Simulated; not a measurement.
# CaC2: a listed cell, distorted in several ways, part 2 of 2

A set of self-consistent runs on CaC2 under further strains and shifts, swapped elements, distortions that keep the symmetry, other functionals, to map its energy surface near the listed cell.

DFT PBE, scalar-relativistic, plane waves, PAW.

### 7 A change within the space group

The change: strain xx, yy, zz, yz, xz, xy = +6.7, -4.6, +0.1, +0.0, +0.0, +0.0 %; atoms moved by 0.10 Å root mean square, at most 0.12 Å.

File input.yaml:

```yaml
crystal:
  lattice:
    - [-2.0226480811, 2.3297717459, 2.6836153505]
    - [2.0226480811, -2.3297717459, 2.6836153505]
    - [2.0226480811, 2.3297717459, -2.6836153505]
  atoms:
    - { symbol: Ca, position: [0.0, 0.0, 0.0] }
    - { symbol: C, position: [0.3461753385, 0.5, 0.8461753385] }
    - { symbol: C, position: [0.6538246615, 0.5, 0.1538246615] }
basis:
  ecutwfc: 420
kpoints:
  mp_grid: { grid: [10, 10, 10] }
hamiltonian:
  xc: pbe
scf:
  occupations: { method: gaussian, width: 0.02 }
output:
  forces: true
  stress: true
  eigenvalues: true
```

Standard output, cut to the lines that bear on the results:

```text
Warning: RAYON_NUM_THREADS=1 ignored (pool sized by the plan → 1); use --threads N
[...]
Pseudopotentials: kind: paw
Pseudopotential: Ca, paw, valence charge 10, recommended cutoff 420 eV (normal), Ca.paw
Pseudopotential: C, paw, valence charge 4, recommended cutoff 420 eV (normal), C.paw
Functional definition: PBE
[...]
Crystal: 3 atoms, lattice volume = 50.584 Å³
Basis set: ecut = 420 eV, 969 PW (Γ), exchange–correlation on 60×60×60 points (8 copies of the dense FFT grid, shifted against one another)
Bands: 13, of which v1, the nominal top of the filled ones, is band 9 counted from 1 (8 counted from 0)
Symmetry: 8 space group operations
Space group: Immm (ITA 71), of the structure as read, at distance tolerance 3.7e-5 Å
k-points: 171 of 1000
[...]
SCF iter   1: F=—  HF=-2317.773384 eV  |F-HF|=—  |Δ(HF+E_count)|=         —  Δρ=3.10e-3  dr2=7.93e-3  ethr=1.77e-3  ⟨swp⟩=6.9  Hψ=15277  notcnv=0
[...]
SCF iter   6: F=-2317.772909 eV  HF=-2317.772909 eV  |F-HF|=2.16e-9  |Δ(HF+E_count)|=   3.79e-9  Δρ=1.89e-6  dr2=3.20e-9  ethr=2.18e-10  ⟨swp⟩=2.9  Hψ=7771  notcnv=0
[...]
SCF converged after 6 iterations
Free energy (F): -2317.772909 eV
[...]
E sigma→0 (E₀):  -2317.772909 eV
Fermi energy:    5.373862 eV
[...]
--- Forces (eV/Å), atoms counted from 1 ---
  atom   1  Ca     0.00000000     0.00000000    -0.00000000
  atom   2  C      0.00000000     8.30756593     0.00000000
  atom   3  C     -0.00000000    -8.30756593     0.00000000
[...]
--- Stress (GPa, compression-positive) ---
       -1.603659       0.000000       0.000000
        0.000000     -30.146531      -0.000000
        0.000000      -0.000000      -0.283696
  P = ⅓ Tr σ = -10.6780 GPa (-106.780 kbar)
--- Band table (eV; the first three rows and the last of 171) ---
  k-point 0: bands = ["-34.4882", "-15.5355", "-15.4907", "-15.4013", "-7.3411", "1.2242", "2.0993", "4.1913", "4.2132", "6.1947", "6.7007", "9.4607", "9.6098"]
[...]
```

Run time: 4.8 s. Hardware: 1 thread of an Arm CPU, shared host; peak memory 0.37 GiB.

### 8 Another functional, on a distorted cell: r2SCAN

What differs from the listed cell: strain xx, yy, zz, yz, xz, xy = -2.8, -2.8, -2.8, +0.0, +0.0, +0.0 %.

File input.yaml:

```yaml
crystal:
  lattice:
    - [-1.8415168312, 2.3744589938, 2.604658686]
    - [1.8415168312, -2.3744589938, 2.604658686]
    - [1.8415168312, 2.3744589938, -2.604658686]
  atoms:
    - { symbol: Ca, position: [0.0, 0.0, 0.0] }
    - { symbol: C, position: [0.37123907, 0.5, 0.87123907] }
    - { symbol: C, position: [0.62876093, 0.5, 0.12876093] }
basis:
  ecutwfc: 500
kpoints:
  mp_grid: { grid: [10, 10, 10] }
hamiltonian:
  xc: r2scan
scf:
  occupations: { method: gaussian, width: 0.02 }
output:
  forces: true
  stress: true
  eigenvalues: true
```

Standard output, cut to the lines that bear on the results:

```text
Warning: RAYON_NUM_THREADS=1 ignored (pool sized by the plan → 1); use --threads N
[...]
Pseudopotentials: kind: paw
Pseudopotential: Ca, paw, valence charge 10, recommended cutoff 500 eV (meta_gga), Ca.paw
Pseudopotential: C, paw, valence charge 4, recommended cutoff 500 eV (meta_gga), C.paw
Functional definition: r2SCAN
[...]
Crystal: 3 atoms, lattice volume = 45.557 Å³
Basis set: ecut = 500 eV, 1151 PW (Γ), exchange–correlation on 120×120×120 points (64 copies of the dense FFT grid, shifted against one another)
Bands: 13, of which v1, the nominal top of the filled ones, is band 9 counted from 1 (8 counted from 0)
Symmetry: 8 space group operations
Space group: Immm (ITA 71), of the structure as read, at distance tolerance 3.6e-5 Å
k-points: 171 of 1000
[...]
SCF iter   1: F=—  HF=-2325.315529 eV  |F-HF|=—  |Δ(HF+E_count)|=         —  Δρ=6.23e-3  dr2=1.83e-2  dr2_τ=3.93e-1  ethr=1.77e-3  ⟨swp⟩=6.9  Hψ=15525  notcnv=0
[...]
SCF iter   6: F=-2325.342942 eV  HF=-2325.342942 eV  |F-HF|=4.79e-9  |Δ(HF+E_count)|=   2.04e-7  Δρ=5.72e-6  dr2=9.18e-9  dr2_τ=1.43e-9  ethr=5.56e-10  ⟨swp⟩=6.0  Hψ=11347  notcnv=0
[...]
SCF converged after 6 iterations
Free energy (F): -2325.342942 eV
[...]
E sigma→0 (E₀):  -2325.342942 eV
Fermi energy:    6.020685 eV
[...]
--- Forces (eV/Å), atoms counted from 1 ---
  atom   1  Ca     0.00000000     0.00000000     0.00000000
  atom   2  C      0.00000000    -1.87417532     0.00000000
  atom   3  C     -0.00000000     1.87417532     0.00000000
[...]
--- Stress (GPa, compression-positive) ---
        4.857992       0.000000       0.000000
        0.000000      13.958321      -0.000000
        0.000000      -0.000000       4.356164
  P = ⅓ Tr σ = 7.7242 GPa (77.242 kbar)
--- Band table (eV; the first three rows and the last of 171) ---
  k-point 0: bands = ["-35.0945", "-15.2529", "-15.2416", "-15.1045", "-8.6851", "2.2937", "2.3319", "4.1418", "4.3737", "7.3500", "8.7929", "11.1027", "11.3841"]
[...]
```

It took 13 s on 1 thread of an Arm CPU, shared host; peak memory 0.49 GiB.

### 9 A change within a subgroup

Against the listed cell: strain xx, yy, zz, yz, xz, xy = +2.9, +2.7, -0.2, +0.0, +0.0, -0.4 %; atoms moved by 0.06 Å root mean square, at most 0.08 Å.

File input.yaml:

```yaml
crystal:
  lattice:
    - [-1.9587483758, 2.516113169, 2.6748513216]
    - [1.9587483758, -2.516113169, 2.6748513216]
    - [1.9410591645, 2.5023942627, -2.6748513216]
  atoms:
    - { symbol: Ca, position: [0.0105520846, 0.0077652133, 0.0183172979] }
    - { symbol: C, position: [0.3706712521, 0.5085699954, 0.8792412474] }
    - { symbol: C, position: [0.6187766633, 0.4836647913, 0.1024414546] }
basis:
  ecutwfc: 420
kpoints:
  mp_grid: { grid: [10, 10, 10] }
hamiltonian:
  xc: pbe
scf:
  occupations: { method: gaussian, width: 0.02 }
output:
  forces: true
  stress: true
  eigenvalues: true
  populations: true
```

Standard output, cut to the lines that bear on the results:

```text
Warning: RAYON_NUM_THREADS=1 ignored (pool sized by the plan → 1); use --threads N
[...]
Pseudopotentials: kind: paw
Pseudopotential: Ca, paw, valence charge 10, recommended cutoff 420 eV (normal), Ca.paw
Pseudopotential: C, paw, valence charge 4, recommended cutoff 420 eV (normal), C.paw
Functional definition: PBE
[...]
Crystal: 3 atoms, lattice volume = 52.349 Å³
Basis set: ecut = 420 eV, 1011 PW (Γ), exchange–correlation on 60×60×60 points (8 copies of the dense FFT grid, shifted against one another)
Bands: 13, of which v1, the nominal top of the filled ones, is band 9 counted from 1 (8 counted from 0)
Symmetry: 2 space group operations
Space group: Cm (ITA 8), of the structure as read, at distance tolerance 3.7e-5 Å
k-points: 282 of 1000 (time reversal used)
[...]
SCF iter   1: F=—  HF=-2318.663949 eV  |F-HF|=—  |Δ(HF+E_count)|=         —  Δρ=2.26e-3  dr2=4.29e-3  ethr=1.77e-3  ⟨swp⟩=6.4  Hψ=25078  notcnv=0
[...]
SCF converged after 6 iterations
Free energy (F): -2318.667015 eV
[...]
E sigma→0 (E₀):  -2318.667015 eV
Fermi energy:    4.976850 eV
[...]
--- Forces (eV/Å), atoms counted from 1 ---
  atom   1  Ca    -0.05878108    -0.15466990     0.00000000
  atom   2  C      0.05736576    -0.80784034     0.00000000
  atom   3  C      0.00145484     0.96253510     0.00000000
[...]
--- Stress (GPa, compression-positive) ---
       -3.404444      -0.336181       0.000000
       -0.336182      -1.037148       0.000000
        0.000000       0.000000      -1.040667
  P = ⅓ Tr σ = -1.8274 GPa (-18.274 kbar)
--- Band table (eV; the first three rows and the last of 282) ---
  k-point 0: bands = ["-35.1744", "-16.1742", "-16.1627", "-16.0805", "-8.5054", "1.4209", "1.6618", "3.1553", "3.4164", "6.2521", "7.4434", "9.3214", "9.4479"]
[...]
--- Löwdin populations: 3 sites ---
  site symbol       q [e]
     0     Ca      8.3905
     1      C      4.7023
     2      C      4.6807
  spilling = 0.012581 (of n_electrons = 18.000000)
```

Run time: 19 s. Hardware: 1 thread of an Arm CPU, shared host; peak memory 0.47 GiB.

Per atom:

```csv
atom,Löwdin electrons
Ca1,8.39
C2,4.70
C3,4.68
```

The Löwdin counts miss 0.23 of the 18 electrons, which the atomic orbitals do not span, so they are no charges.

Sizes of the forces (eV/Å): Ca1 0.17, C2 0.81, C3 0.96.

### 10 Results

This closing draws on all 2 parts.

```
step                                                case  energy (meV/atom)  pressure (GPa)  largest force (eV/Å)  gap on the mesh (eV)
   2                      a distortion of lower symmetry               +0.0            -0.4                  4.27                  2.75
   3     another functional, on a distorted cell: PBEsol                n/a             8.7                  3.29                  2.16
   4                a distortion that keeps the symmetry             +104.0             5.5                  9.91                  2.89
   6  substitution of an element, cell strained: Ca → Mg                n/a             7.2                  8.79                  2.98
   7                     a change within the space group             +240.5           -10.7                  8.31                  1.63
   8     another functional, on a distorted cell: r2SCAN                n/a             7.7                  1.87                  2.66
   9                          a change within a subgroup              -57.5            -1.8                  0.96                  2.55
```

Energies are counted from step 2, with the smearing taken to zero. Other atoms or functionals have another zero of energy (n/a). 

Among the distorted cells of the listed formula and level the largest force, 9.91 eV/Å, comes in step 4, shared by 2 atoms. Among the distorted cells of the listed formula and level the gap runs from 1.63 eV to 2.89 eV.

These are semilocal Kohn-Sham gaps, which aren't the measured quantity. Such gaps usually fall short of the measured ones.
